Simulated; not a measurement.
# HfC2: a trial structure relaxed, part 2 of 2

The task: take a trial cell of HfC2 to zero force and stress.

DFT PBE, scalar-relativistic, plane waves, PAW.

## (4) Final relaxation

The end of the coarse run is made exact in the group found at a tolerance of 0.06 Å and reduced to its primitive cell.

The input, input.yaml:

```yaml
crystal:
  lattice:
    - [-2.2292143876, 2.2292143876, 1.6082114059]
    - [2.2292143876, -2.2292143876, 1.6082114059]
    - [2.2292143876, 2.2292143876, -1.6082114059]
  atoms:
    - { symbol: Hf, position: [0.0, 0.0, 0.0] }
    - { symbol: C, position: [0.75, 0.25, 0.5] }
    - { symbol: C, position: [0.25, 0.75, 0.5] }
basis:
  ecutwfc: 420
kpoints:
  mp_grid: { grid: [18, 18, 18] }
hamiltonian:
  xc: pbe
scf:
  occupations: { method: gaussian, width: 0.1 }
output:
  forces: true
  stress: true
  eigenvalues: true
relax:
  adjacent_minimum: "off"
  f_tol: 0.01
  max_steps: 80
  cell: { stress_tol: 0.05 }
```

On the command line:

```bash
dft run input.yaml --threads 1 --pin off --max-ram 2560MiB --backend cpu --events-out ev --progress --plain --runs-dir out
```

Log:

```text
Warning: RAYON_NUM_THREADS=1 ignored (pool sized by the plan → 1); use --threads N
[... 9 set-up lines as earlier in the session ...]
Crystal: 3 atoms, lattice volume = 31.967 Å³
Basis set: ecut = 420 eV, 621 PW (Γ), exchange–correlation on 48×48×48 points (8 copies of the dense FFT grid, shifted against one another)
Bands: 21, of which v1, the nominal top of the filled ones, is band 17 counted from 1 (16 counted from 0)
[... 1 set-up line as earlier in the session ...]
Space group: I4/mmm (ITA 139), of the structure as read, at distance tolerance 3.2e-5 Å
k-points: 480 of 5832
[... 8 set-up lines as earlier in the session ...]
SCF iter   1: F=—  HF=-16220.919610 eV  |F-HF|=—  |Δ(HF+E_count)|=         —  Δρ=8.50e-3  dr2=9.93e-3  ethr=1.77e-3  ⟨swp⟩=4.2  Hψ=37877  notcnv=0
preconditioner: auto → Kerker (q_TF=auto, 2.756 Å⁻¹)  [metal: Δε(μ)=0.008 eV  Ē_g=16.530 eV  σ=0.100 eV  W_gap=0.04  n_scr=12 (ndim 8)  ℏωp=37.2 eV  f_vac=0.000  D(μ)=1.08/eV (n_scr^D=12)]
SCF iter   2: F=—  HF=-16220.919130 eV  |F-HF|=—  |Δ(HF+E_count)|=   4.80e-4  Δρ=4.88e-3  dr2=3.16e-3  ethr=2.92e-5  ⟨swp⟩=1.9  Hψ=15159  notcnv=0
SCF iter   3: F=—  HF=-16220.919299 eV  |F-HF|=—  |Δ(HF+E_count)|=   1.69e-4  Δρ=7.26e-4  dr2=1.01e-4  ethr=9.31e-6  ⟨swp⟩=2.2  Hψ=16363  notcnv=0
SCF iter   4: F=—  HF=-16220.919298 eV  |F-HF|=—  |Δ(HF+E_count)|=   1.08e-6  Δρ=3.60e-4  dr2=3.16e-5  ethr=2.98e-7  ⟨swp⟩=2.1  Hψ=18455  notcnv=0
SCF iter   5: F=—  HF=-16220.919258 eV  |F-HF|=—  |Δ(HF+E_count)|=   3.93e-5  Δρ=1.47e-4  dr2=5.16e-6  ethr=9.30e-8  ⟨swp⟩=2.0  Hψ=17983  notcnv=0
SCF iter   6: F=—  HF=-16220.919259 eV  |F-HF|=—  |Δ(HF+E_count)|=   5.94e-7  Δρ=2.46e-5  dr2=1.73e-7  ethr=1.52e-8  ⟨swp⟩=2.0  Hψ=18227  notcnv=0
SCF iter   7: F=-16220.919259 eV  HF=-16220.919259 eV  |F-HF|=9.95e-10  |Δ(HF+E_count)|=   6.36e-9  Δρ=3.80e-6  dr2=4.16e-9  ethr=2.94e-10  ⟨swp⟩=5.1  Hψ=41253  notcnv=0
SCF 1 converged in 7 iterations: F = -16220.919259 eV  dr2 = 4.16e-9
relax step   1: F+E_penalty+E_count = -16220.91925902 eV  Δ(F+E_penalty+E_count) = +0.000e0 eV  max|allowed force component| = 2.313e-18 eV/Å  Δτ_max = 0.0000 Å  P = +0.114 GPa  Ω = 31.967 Å³  (7 SCF iters, dr2 threshold 1.00e-7 eV, accepted)
Crystal: 3 atoms, lattice volume = 32.239 Å³
[... 2 set-up lines as earlier in the session ...]
iter 1 solved again at ethr=1.86e-5 eV; its pass at ethr=3.10e-3 eV (dr2=6.32e-3 eV) is discarded
SCF iter   1: F=—  HF=-16220.929914 eV  |F-HF|=—  |Δ(HF+E_count)|=         —  Δρ=3.89e-3  dr2=6.42e-3  ethr=1.86e-5  ⟨swp⟩=1.2  Hψ=59336  notcnv=0
preconditioner: auto → Kerker (q_TF=auto, 2.753 Å⁻¹)  [metal: Δε(μ)=0.025 eV  Ē_g=16.557 eV  σ=0.100 eV  W_gap=0.14  n_scr=12 (ndim 8)  ℏωp=37.0 eV  f_vac=0.000  D(μ)=0.95/eV (n_scr^D=4)]
SCF iter   2: F=—  HF=-16220.928731 eV  |F-HF|=—  |Δ(HF+E_count)|=   1.18e-3  Δρ=2.02e-3  dr2=1.66e-3  ethr=1.86e-5  ⟨swp⟩=1.7  Hψ=10572  notcnv=0
SCF iter   3: F=—  HF=-16220.928421 eV  |F-HF|=—  |Δ(HF+E_count)|=   3.10e-4  Δρ=6.40e-4  dr2=1.77e-4  ethr=4.89e-6  ⟨swp⟩=2.0  Hψ=15163  notcnv=0
SCF iter   4: F=—  HF=-16220.928248 eV  |F-HF|=—  |Δ(HF+E_count)|=   1.73e-4  Δρ=3.61e-4  dr2=4.95e-5  ethr=5.19e-7  ⟨swp⟩=2.0  Hψ=18269  notcnv=0
SCF iter   5: F=—  HF=-16220.928218 eV  |F-HF|=—  |Δ(HF+E_count)|=   3.04e-5  Δρ=9.57e-5  dr2=2.38e-6  ethr=1.46e-7  ⟨swp⟩=2.7  Hψ=17968  notcnv=0
SCF iter   6: F=-16220.928217 eV  HF=-16220.928217 eV  |F-HF|=2.21e-7  |Δ(HF+E_count)|=   7.49e-7  Δρ=3.24e-5  dr2=2.64e-7  ethr=8.82e-10  ⟨swp⟩=3.5  Hψ=49405  notcnv=0
SCF 2 converged in 6 iterations: F = -16220.928217 eV  dr2 = 2.64e-7
relax step   2: F+E_penalty+E_count = -16220.92821674 eV  Δ(F+E_penalty+E_count) = -8.958e-3 eV  max|allowed force component| = 2.104e-30 eV/Å  Δτ_max = 0.0000 Å  P = -2.205 GPa  Ω = 32.239 Å³  energy of the carried Pulay correction = -5.882e-4 eV  (6 SCF iters, dr2 threshold 3.00e-7 eV, accepted)
Crystal: 3 atoms, lattice volume = 31.624 Å³
Basis set: ecut = 420 eV, 605 PW (Γ), exchange–correlation on 48×48×48 points (8 copies of the dense FFT grid, shifted against one another)
iter 1 solved again at ethr=4.60e-5 eV; its pass at ethr=3.10e-3 eV (dr2=1.57e-2 eV) is discarded
SCF iter   1: F=—  HF=-16220.938622 eV  |F-HF|=—  |Δ(HF+E_count)|=         —  Δρ=7.26e-3  dr2=1.60e-2  ethr=4.60e-5  ⟨swp⟩=1.7  Hψ=65468  notcnv=0
preconditioner: auto → Kerker (q_TF=auto, 2.761 Å⁻¹)  [metal: Δε(μ)=0.006 eV  Ē_g=16.654 eV  σ=0.100 eV  W_gap=0.03  n_scr=12 (ndim 8)  ℏωp=37.4 eV  f_vac=0.000  D(μ)=1.09/eV (n_scr^D=12)]
SCF iter   2: F=—  HF=-16220.935610 eV  |F-HF|=—  |Δ(HF+E_count)|=   3.01e-3  Δρ=4.30e-3  dr2=5.87e-3  ethr=4.60e-5  ⟨swp⟩=1.0  Hψ=10082  notcnv=0
SCF iter   3: F=—  HF=-16220.934099 eV  |F-HF|=—  |Δ(HF+E_count)|=   1.51e-3  Δρ=8.43e-4  dr2=1.86e-4  ethr=1.73e-5  ⟨swp⟩=2.1  Hψ=16561  notcnv=0
SCF iter   4: F=—  HF=-16220.933746 eV  |F-HF|=—  |Δ(HF+E_count)|=   3.53e-4  Δρ=4.59e-4  dr2=4.75e-5  ethr=5.46e-7  ⟨swp⟩=2.0  Hψ=18266  notcnv=0
SCF iter   5: F=—  HF=-16220.933729 eV  |F-HF|=—  |Δ(HF+E_count)|=   1.70e-5  Δρ=1.64e-4  dr2=4.26e-6  ethr=1.40e-7  ⟨swp⟩=2.1  Hψ=15911  notcnv=0
SCF iter   6: F=-16220.933728 eV  HF=-16220.933728 eV  |F-HF|=4.04e-8  |Δ(HF+E_count)|=   6.01e-7  Δρ=2.53e-5  dr2=1.15e-7  ethr=8.82e-10  ⟨swp⟩=4.9  Hψ=60854  notcnv=0
SCF 3 converged in 6 iterations: F = -16220.933728 eV  dr2 = 1.15e-7
relax step   3: F+E_penalty+E_count = -16220.93372845 eV  Δ(F+E_penalty+E_count) = -5.512e-3 eV  max|allowed force component| = 2.235e-30 eV/Å  Δτ_max = 0.0000 Å  P = +1.514 GPa  Ω = 31.624 Å³  energy of the carried Pulay correction = +6.848e-4 eV  (6 SCF iters, dr2 threshold 3.00e-7 eV, accepted)
Crystal: 3 atoms, lattice volume = 31.874 Å³
iter 1 solved again at ethr=7.80e-6 eV; its pass at ethr=3.10e-3 eV (dr2=2.65e-3 eV) is discarded
SCF iter   1: F=—  HF=-16220.936948 eV  |F-HF|=—  |Δ(HF+E_count)|=         —  Δρ=3.06e-3  dr2=2.75e-3  ethr=7.80e-6  ⟨swp⟩=2.0  Hψ=60330  notcnv=0
preconditioner: auto → Kerker (q_TF=auto, 2.758 Å⁻¹)  [metal: Δε(μ)=0.008 eV  Ē_g=16.606 eV  σ=0.100 eV  W_gap=0.04  n_scr=12 (ndim 8)  ℏωp=37.2 eV  f_vac=0.000  D(μ)=1.02/eV (n_scr^D=4)]
SCF iter   2: F=—  HF=-16220.936438 eV  |F-HF|=—  |Δ(HF+E_count)|=   5.10e-4  Δρ=1.82e-3  dr2=1.03e-3  ethr=7.80e-6  ⟨swp⟩=1.0  Hψ=10080  notcnv=0
SCF iter   3: F=—  HF=-16220.936119 eV  |F-HF|=—  |Δ(HF+E_count)|=   3.19e-4  Δρ=2.20e-4  dr2=1.70e-5  ethr=3.03e-6  ⟨swp⟩=1.9  Hψ=11866  notcnv=0
SCF iter   4: F=—  HF=-16220.936097 eV  |F-HF|=—  |Δ(HF+E_count)|=   2.24e-5  Δρ=9.97e-5  dr2=2.20e-6  ethr=4.99e-8  ⟨swp⟩=2.0  Hψ=18076  notcnv=0
SCF iter   5: F=—  HF=-16220.936096 eV  |F-HF|=—  |Δ(HF+E_count)|=   1.21e-6  Δρ=4.72e-5  dr2=4.18e-7  ethr=8.82e-10  ⟨swp⟩=7.6  Hψ=57549  notcnv=0
SCF iter   6: F=-16220.936095 eV  HF=-16220.936095 eV  |F-HF|=2.29e-8  |Δ(HF+E_count)|=   2.03e-7  Δρ=1.46e-5  dr2=3.90e-8  ethr=8.82e-10  ⟨swp⟩=5.0  Hψ=41553  notcnv=0
the search or the solves at the SCF's close seem to have found levels that the self-consistency loop had missed (the run counts 1). By its estimate they hold under 1e-12 electrons; where the run keeps them, the occupations were computed again with them
SCF 4 converged in 6 iterations: F = -16220.936095 eV  dr2 = 3.90e-8
relax step   4: F+E_penalty+E_count = -16220.93609532 eV  Δ(F+E_penalty+E_count) = -2.367e-3 eV  max|allowed force component| = 2.367e-30 eV/Å  Δτ_max = 0.0000 Å  P = -0.128 GPa  Ω = 31.874 Å³  energy of the carried Pulay correction = +1.631e-4 eV  (6 SCF iters, dr2 threshold 3.00e-7 eV, accepted)
Crystal: 3 atoms, lattice volume = 31.856 Å³
iter 1 solved again at ethr=6.02e-9 eV; its pass at ethr=3.10e-3 eV (dr2=2.05e-6 eV) is discarded
SCF iter   1: F=—  HF=-16220.936162 eV  |F-HF|=—  |Δ(HF+E_count)|=         —  Δρ=9.91e-5  dr2=2.17e-6  ethr=6.02e-9  ⟨swp⟩=2.0  Hψ=60022  notcnv=0
preconditioner: auto → Kerker (q_TF=auto, 2.758 Å⁻¹)  [metal: Δε(μ)=0.007 eV  Ē_g=16.609 eV  σ=0.100 eV  W_gap=0.04  n_scr=12 (ndim 8)  ℏωp=37.2 eV  f_vac=0.000  D(μ)=1.05/eV (n_scr^D=12)]
SCF iter   2: F=—  HF=-16220.936143 eV  |F-HF|=—  |Δ(HF+E_count)|=   1.96e-5  Δρ=5.89e-5  dr2=8.58e-7  ethr=6.02e-9  ⟨swp⟩=1.5  Hψ=13553  notcnv=0
SCF iter   3: F=—  HF=-16220.936143 eV  |F-HF|=—  |Δ(HF+E_count)|=   1.76e-7  Δρ=1.45e-5  dr2=4.74e-8  ethr=2.15e-10  ⟨swp⟩=4.2  Hψ=48742  notcnv=0
SCF iter   4: F=-16220.936143 eV  HF=-16220.936143 eV  |F-HF|=1.42e-9  |Δ(HF+E_count)|=   1.06e-7  Δρ=5.79e-6  dr2=8.32e-9  ethr=1.39e-10  ⟨swp⟩=4.9  Hψ=40661  notcnv=0
SCF 5 converged in 4 iterations: F = -16220.936143 eV  dr2 = 8.32e-9
relax step   5: F+E_penalty+E_count = -16220.93614258 eV  Δ(F+E_penalty+E_count) = -4.726e-5 eV  max|allowed force component| = 1.683e-29 eV/Å  Δτ_max = 0.0000 Å  P = -0.007 GPa  Ω = 31.856 Å³  energy of the carried Pulay correction = +2.015e-4 eV  (4 SCF iters, dr2 threshold 7.30e-8 eV, accepted)
Initial wavefunctions: pseudopotential atomic-orbital guess (no wavefunctions were taken with the density)
iter 1 solved again at ethr=1.23e-8 eV; its pass at ethr=3.10e-3 eV (dr2=4.18e-6 eV) is discarded
SCF iter   1: F=—  HF=-16220.936200 eV  |F-HF|=—  |Δ(HF+E_count)|=         —  Δρ=9.48e-5  dr2=3.03e-7  ethr=1.23e-8  ⟨swp⟩=3.7  Hψ=70295  notcnv=0
SCF iter   2: F=—  HF=-16220.936180 eV  |F-HF|=—  |Δ(HF+E_count)|=   1.95e-5  Δρ=5.18e-5  dr2=9.30e-8  ethr=8.91e-10  ⟨swp⟩=2.5  Hψ=16044  notcnv=0
SCF iter   3: F=—  HF=-16220.936180 eV  |F-HF|=—  |Δ(HF+E_count)|=   3.55e-7  Δρ=4.41e-6  dr2=3.21e-9  ethr=2.74e-10  ⟨swp⟩=2.0  Hψ=16345  notcnv=0
SCF iter   4: F=—  HF=-16220.936180 eV  |F-HF|=—  |Δ(HF+E_count)|=   7.10e-9  Δρ=1.39e-6  dr2=2.10e-10  ethr=9.45e-12  ⟨swp⟩=2.6  Hψ=18869  notcnv=0
SCF iter   5: F=-16220.936180 eV  HF=-16220.936180 eV  |F-HF|=1.82e-12  |Δ(HF+E_count)|=  1.09e-10  Δρ=2.40e-7  dr2=1.27e-11  ethr=1.00e-12  ⟨swp⟩=6.1  Hψ=50270  notcnv=0
SCF 6 converged in 5 iterations: F = -16220.936180 eV  dr2 = 1.27e-11
relax step   6: F+E_penalty+E_count = -16220.93618043 eV  Δ(F+E_penalty+E_count) = -3.785e-5 eV  max|allowed force component| = 8.415e-30 eV/Å  Δτ_max = 0.0000 Å  P = -0.018 GPa  Ω = 31.856 Å³  stress off target by 1.01e-1 GPa  SCF on the basis re-selected at this cell (its energy is not comparable with the rows above)  (5 SCF iters)
basis re-selected at this cell: Δ(F+E_penalty+E_count) = -3.785e-5 eV, ΔP = -0.011 GPa vs the last step (what re-selecting the basis moved, of the pressure what is left beyond the Pulay correction that the steps carried, after the strain that the cell walked since its last selection, with what the two solves' SCF thresholds leave and, on support functions, any second-order correction that the steps lacked; it is no measure of the basis error at this ecutwfc). This SCF's stress stands 1.01e-1 GPa from its target on what of the cell is left free (relax.cell.stress_tol is 5.00e-2 GPa) and its largest allowed force component is 8.41e-30 eV/Å (relax.f_tol is 1.00e-2 eV/Å): not within both, so this SCF does not close the relaxation
Crystal: 3 atoms, lattice volume = 31.852 Å³
iter 1 solved again at ethr=1.43e-8 eV; its pass at ethr=3.10e-3 eV (dr2=4.87e-6 eV) is discarded
SCF iter   1: F=—  HF=-16220.936212 eV  |F-HF|=—  |Δ(HF+E_count)|=         —  Δρ=1.23e-4  dr2=5.09e-6  ethr=1.43e-8  ⟨swp⟩=2.1  Hψ=53185  notcnv=0
preconditioner: auto → Kerker (q_TF=auto, 2.758 Å⁻¹)  [metal: Δε(μ)=0.006 eV  Ē_g=16.610 eV  σ=0.100 eV  W_gap=0.03  n_scr=12 (ndim 8)  ℏωp=37.2 eV  f_vac=0.000  D(μ)=1.06/eV (n_scr^D=12)]
SCF iter   2: F=—  HF=-16220.936192 eV  |F-HF|=—  |Δ(HF+E_count)|=   2.00e-5  Δρ=7.13e-5  dr2=1.72e-6  ethr=1.43e-8  ⟨swp⟩=1.1  Hψ=10131  notcnv=0
SCF iter   3: F=—  HF=-16220.936192 eV  |F-HF|=—  |Δ(HF+E_count)|=   4.82e-7  Δρ=1.21e-5  dr2=6.53e-8  ethr=5.06e-9  ⟨swp⟩=2.6  Hψ=17057  notcnv=0
SCF iter   4: F=-16220.936192 eV  HF=-16220.936192 eV  |F-HF|=2.01e-8  |Δ(HF+E_count)|=   2.83e-8  Δρ=6.91e-6  dr2=1.18e-8  ethr=7.57e-11  ⟨swp⟩=5.1  Hψ=41536  notcnv=0
SCF 7 converged in 4 iterations: F = -16220.936192 eV  dr2 = 1.18e-8
relax step   7: F+E_penalty+E_count = -16220.93619168 eV  Δ(F+E_penalty+E_count) = -1.125e-5 eV  max|allowed force component| = 1.157e-29 eV/Å  Δτ_max = 0.0000 Å  P = +0.003 GPa  Ω = 31.852 Å³  energy of the carried Pulay correction = +7.289e-6 eV  (4 SCF iters, dr2 threshold 2.57e-8 eV, accepted)
iter 1 solved again at ethr=1.38e-8 eV; its pass at ethr=3.10e-3 eV (dr2=4.70e-6 eV) is discarded
SCF iter   1: F=—  HF=-16220.936201 eV  |F-HF|=—  |Δ(HF+E_count)|=         —  Δρ=6.82e-6  dr2=1.16e-8  ethr=1.38e-8  ⟨swp⟩=3.7  Hψ=70118  notcnv=0
SCF iter   2: F=—  HF=-16220.936183 eV  |F-HF|=—  |Δ(HF+E_count)|=   1.87e-5  Δρ=3.74e-6  dr2=4.23e-9  ethr=3.41e-11  ⟨swp⟩=2.4  Hψ=19219  notcnv=0
SCF iter   3: F=—  HF=-16220.936183 eV  |F-HF|=—  |Δ(HF+E_count)|=  4.73e-10  Δρ=2.82e-6  dr2=2.42e-9  ethr=1.25e-11  ⟨swp⟩=2.0  Hψ=13487  notcnv=0
SCF iter   4: F=—  HF=-16220.936183 eV  |F-HF|=—  |Δ(HF+E_count)|=  3.64e-12  Δρ=5.91e-7  dr2=1.33e-10  ethr=7.13e-12  ⟨swp⟩=1.4  Hψ=10721  notcnv=0
SCF iter   5: F=-16220.936183 eV  HF=-16220.936183 eV  |F-HF|=3.64e-12  |Δ(HF+E_count)|=  7.28e-12  Δρ=8.74e-8  dr2=2.30e-12  ethr=1.00e-12  ⟨swp⟩=6.1  Hψ=50347  notcnv=0
SCF 8 converged in 5 iterations: F = -16220.936183 eV  dr2 = 2.30e-12
relax step   8: F+E_penalty+E_count = -16220.93618268 eV  Δ(F+E_penalty+E_count) = +8.992e-6 eV  max|allowed force component| = 4.207e-30 eV/Å  Δτ_max = 0.0000 Å  P = +0.003 GPa  Ω = 31.852 Å³  stress off target by 6.25e-3 GPa  SCF on the basis re-selected at this cell (its energy is not comparable with the rows above)  (5 SCF iters)
basis re-selected at this cell: Δ(F+E_penalty+E_count) = +8.992e-6 eV, ΔP = -0.000 GPa vs the last step (what re-selecting the basis moved, of the pressure what is left beyond the Pulay correction that the steps carried, after the strain that the cell walked since its last selection, with what the two solves' SCF thresholds leave and, on support functions, any second-order correction that the steps lacked; it is no measure of the basis error at this ecutwfc). This SCF's stress stands 6.25e-3 GPa from its target on what of the cell is left free (relax.cell.stress_tol is 5.00e-2 GPa) and its largest allowed force component is 4.21e-30 eV/Å (relax.f_tol is 1.00e-2 eV/Å): within both
SCF converged after 5 iterations
Free energy (F): -16220.936183 eV
Harris-Foulkes:  -16220.936183 eV  (|F-HF|=3.64e-12)
Internal energy: -16220.930897 eV  (E = F + TS)
E sigma→0 (E₀):  -16220.933540 eV
Entropy (-TS):   -0.005285 eV (-1.762 meV/atom)
Fermi energy:    18.942585 eV
--- Per-component energies (eV) ---
  E_band       = 94.861101
  E_kinetic    = 601.330161
  E_local      = -5338.541190  (includes V_loc(G=0)·N_el)
  E_nonlocal   = -1190.694653
  E_hartree    = 2498.404888
  E_xc         = -396.268659
  E_vxc        = -385.736164  (∫ρ·V_xc dr)
  E_paw        = -7124.742753  (= ΣΔE_a)
  E_vpaw       = 1411.693133  (= ΣTr[D̂ρ^β])
  E_aug_tail   = 0.000013  (compensation charges beyond the density's cutoff)
  E_ewald      = -5270.418703
  E_smearing   = -0.005285  (= −TS)
  E_closure    = -0.000000  (closes the sum)
  Σ components = -16220.936183   (vs F -16220.936183, Δ=0.00e0)
--- Forces (eV/Å), atoms counted from 1 ---
  atom   1  Hf     0.00000000    -0.00000000    -0.00000000
  atom   2  C      0.00000000     0.00000000     0.00000000
  atom   3  C      0.00000000     0.00000000     0.00000000
  max |Σ_I F_I| component: 6.31e-30 eV/Å
--- Stress (GPa, compression-positive) ---
        0.006249       0.000000       0.000000
        0.000000       0.006249      -0.000000
       -0.000000      -0.000000      -0.003632
  P = ⅓ Tr σ = 0.0030 GPa (0.030 kbar)
--- Band table (eV; the first three rows and the last of 480) ---
  k-point 0: bands = ["-42.8362", "-11.5718", "-11.5718", "-11.1883", "2.1911", "7.1586", "7.1586", "7.2037", "7.2378", "7.2378", "7.2490", "7.3039", "10.8395", "15.0586", "15.0586", "17.5801", "17.9368", "18.2904", "18.4514", "18.4514", "22.8779"]
  k-point 1: bands = ["-42.8359", "-11.5825", "-11.5708", "-11.1896", "2.2327", "7.1589", "7.1597", "7.2043", "7.2366", "7.2383", "7.2485", "7.3034", "10.8427", "14.7708", "14.9975", "17.7528", "17.8483", "18.0459", "18.5092", "18.9414", "22.9594"]
  k-point 2: bands = ["-42.8350", "-11.6130", "-11.5677", "-11.1934", "2.3547", "7.1599", "7.1628", "7.2063", "7.2333", "7.2400", "7.2469", "7.3021", "10.8535", "14.1209", "14.8242", "17.3870", "17.9622", "18.4563", "18.6816", "19.5457", "23.1987"]
  k-point 479: bands = ["-42.8167", "-11.8047", "-11.8047", "-11.2763", "3.2726", "7.1930", "7.1930", "7.2179", "7.2430", "7.2549", "7.2549", "7.2675", "10.2941", "12.9442", "12.9442", "17.1446", "17.8689", "20.8622", "20.8622", "23.8309", "25.3014"]
--- Relaxed structure (6 steps of the walk, 6 accepted, 2 SCFs on fresh bases) ---
  F+E_penalty+E_count = -16220.93618268 eV   max|allowed force component| = 4.207e-30 eV/Å   (the final SCF, on the basis selected at the relaxed cell)
  cell:  # Å, volume = 31.8523 Å³
    - [-2.248606342706666, 2.248606342706666, 1.5749030952875396]
    - [2.248606342706666, -2.248606342706666, 1.5749030952875396]
    - [2.248606342706666, 2.248606342706666, -1.5749030952875396]
  atoms:
    - { symbol: Hf, position: [4.724726989900259e-36, 1.1834491945795928e-34, 1.2306964644785954e-34] }
    - { symbol: C, position: [0.75, 0.25, 0.5] }
    - { symbol: C, position: [0.25, 0.75, 0.5] }
```

Run time: 5.4 min. Hardware: 1 thread of Intel Xeon at 2.50GHz (Skylake/Cascade Lake), shared host; peak memory 0.58 GiB.

The steps of the relaxation:

```
step  energy from step 1 (eV/cell)  largest force component (eV/Å)  pressure (GPa)  volume (Å³)
   1                        0.0000                          0.0000            0.11        31.97
   2                       -0.0090                          0.0000           -2.20        32.24
   3                       -0.0145                          0.0000            1.51        31.62
   4                       -0.0168                          0.0000           -0.13        31.87
   5                       -0.0169                          0.0000           -0.01        31.86
   6                       -0.0169                          0.0000           -0.02        31.86
   7                       -0.0169                          0.0000            0.00        31.85
   8                       -0.0169                          0.0000            0.00        31.85
```

Step 1 is the start. Steps 6, 8 each repeat the geometry before them on a plane-wave basis chosen anew, so the energy can jump there without any move.

Lengths and angles in the start's conventional setting:

|  | before | after | change |
| --- | --- | --- | --- |
| a (Å) | 4.458 | 4.497 | +0.9 % |
| b (Å) | 4.458 | 4.497 | +0.9 % |
| c (Å) | 3.216 | 3.150 | -2.1 % |
| volume (Å³/atom) | 10.66 | 10.62 | -0.4 % |
| shortest distance (Å) | 1.608 | 1.575 | -2.1 % |
| space group (0.01 Å) | I4/mmm | I4/mmm | same |

The run keeps the 16 symmetry operations of the start, so it could not have lowered the symmetry.

## (5) Variant: mixing.algorithm anderson, mixing.beta 0.3

The input, input.yaml:

```yaml
crystal:
  lattice:
    - [-2.2486063427, 2.2486063427, 1.5749030953]
    - [2.2486063427, -2.2486063427, 1.5749030953]
    - [2.2486063427, 2.2486063427, -1.5749030953]
  atoms:
    - { symbol: Hf, position: [0.0, 0.0, 0.0] }
    - { symbol: C, position: [0.75, 0.25, 0.5] }
    - { symbol: C, position: [0.25, 0.75, 0.5] }
basis:
  ecutwfc: 420
kpoints:
  mp_grid: { grid: [18, 18, 18] }
hamiltonian:
  xc: pbe
scf:
  occupations: { method: gaussian, width: 0.1 }
  mixing: { algorithm: anderson, beta: 0.3 }
output:
  forces: true
  eigenvalues: true
  stress: true
```

On the command line:

```bash
dft run input.yaml --threads 1 --pin off --max-ram 2560MiB --backend cpu --events-out ev --progress --plain --runs-dir out
```

Log, cut to the lines that bear on the results:

```text
Warning: RAYON_NUM_THREADS=1 ignored (pool sized by the plan → 1); use --threads N
[...]
[... 4 set-up lines as earlier in the session ...]
[...]
Crystal: 3 atoms, lattice volume = 31.852 Å³
Basis set: ecut = 420 eV, 621 PW (Γ), exchange–correlation on 48×48×48 points (8 copies of the dense FFT grid, shifted against one another)
Bands: 21, of which v1, the nominal top of the filled ones, is band 17 counted from 1 (16 counted from 0)
[... 2 set-up lines as earlier in the session ...]
k-points: 480 of 5832
[...]
SCF iter   1: F=—  HF=-16220.937529 eV  |F-HF|=—  |Δ(HF+E_count)|=         —  Δρ=9.34e-3  dr2=1.16e-2  ethr=1.77e-3  ⟨swp⟩=4.1  Hψ=37746  notcnv=0
[...]
Free energy (F): -16220.936183 eV
[...]
E sigma→0 (E₀):  -16220.933540 eV
Entropy (-TS):   -0.005285 eV (-1.762 meV/atom)
Fermi energy:    18.942558 eV
[...]
--- Forces (eV/Å), atoms counted from 1 ---
  atom   1  Hf    -0.00000000    -0.00000000     0.00000000
  atom   2  C      0.00000000     0.00000000     0.00000000
  atom   3  C      0.00000000     0.00000000     0.00000000
[...]
--- Stress (GPa, compression-positive) ---
        0.004320       0.000000       0.000000
        0.000000       0.004320       0.000000
        0.000000       0.000000      -0.003996
  P = ⅓ Tr σ = 0.0015 GPa (0.015 kbar)
--- Band table (eV; the first three rows and the last of 480) ---
  k-point 0: bands = ["-42.8361", "-11.5717", "-11.5717", "-11.1881", "2.1910", "7.1586", "7.1586", "7.2037", "7.2379", "7.2379", "7.2491", "7.3040", "10.8394", "15.0585", "15.0585", "17.5801", "17.9368", "18.2902", "18.4514", "18.4514", "22.8779"]
[...]
```

Run time: 39 s. Hardware: 1 thread of Intel Xeon at 2.50GHz (Skylake/Cascade Lake), shared host; peak memory 0.54 GiB.

```tsv
run	ending	energy change	pressure (GPa)	gap (eV)	force (eV/Å)	cycles	time
step 4	converged	0	0.0	0.00	0.00	-	5.4 min
variant	converged	0.0 meV/atom	0.0	0.00	0.00	8	39 s
```

With the changed mixing the energy agrees within 0.5 meV/atom.

## (6) Outcome

This closing draws on all 2 parts. Changes of volume or cell count from the first structure of part 1.

| quantity | value |
| --- | --- |
| symmetry at the end (tolerance 0.05 Å) | space group I4/mmm (No. 139) |
| conventional cell | a = 4.497 Å, b = 4.497 Å, c = 3.150 Å, α = 90.00°, β = 90.00°, γ = 90.00° |
| volume | 10.62 Å³/atom |
| energy over the elements | +0.77 eV/atom |
| gap on the mesh | none (metal) |

**Reading.** The space group I4/mmm (No. 139) is kept, and the volume per atom shrinks by 29.1 % from the first guess. With a positive formation energy it can't be a ground state. No finished test with a distortion of lower symmetry is shown, so the end may be a saddle point. The runs treat Hf without spin-orbit coupling.
